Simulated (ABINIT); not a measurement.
Crystal: YbAl3.

```xyz
4
Lattice="4.2921 0.0000 0.0000 0.0000 4.2921 0.0000 0.0000 0.0000 4.2921" Properties=species:S:1:pos:R:3 pbc="T T T"
Yb    0.0000    0.0000    0.0000
Al    2.1460    0.0000    2.1460
Al    2.1460    2.1460    0.0000
Al    0.0000    2.1460    2.1460
```

The cell comes from a database or a generator and needn't be the stable form of this composition.

Base run:

| Property | Result |
| --- | --- |
| Program | ABINIT 10.8.3 (patched build) |
| Functional | LDA |
| Potentials or basis | JTH PAW LDA v2.0 |
| Cutoff | 680 eV |
| k mesh | 5 × 5 × 5 |
| Occupations | fermi-dirac, width 0.05 eV |
| Spin | collinear spin, ferromagnetic start |
| Starting moments | [1.0, 0.0, 0.0, 0.0] μB |

Its results: band gap on the k mesh none (metal or under the smearing width); pressure -6.7 GPa; net moment 0.00 μB per cell.

The run is repeated on the same cell with these changes: k mesh from 5 × 5 × 5 to 2 × 2 × 2. What comes out?

Band gap on the k mesh none (metal or under the smearing width); pressure -8.2 GPa; net moment 0.18 μB per cell; site moments Yb +0.02; Al +0.01 μB.

Caveats: some runs use coarse meshes; small starting moments can end in a higher magnetic state in this program; spin-orbit coupling is left out, which moves the levels of the heavy elements; without U or exact exchange the f levels are misplaced, which can shift volumes.

Not every run made on this cell is shown here.

Cost: of two timed runs behind this (LDA single point; inputs of 4 atoms), the shorter needed 63 s of wall time and the longer 3.4 min, on one thread of Arm Neoverse V1. Launch command: `abinit run.abi > log 2>&1`. The hosts were shared with other jobs.
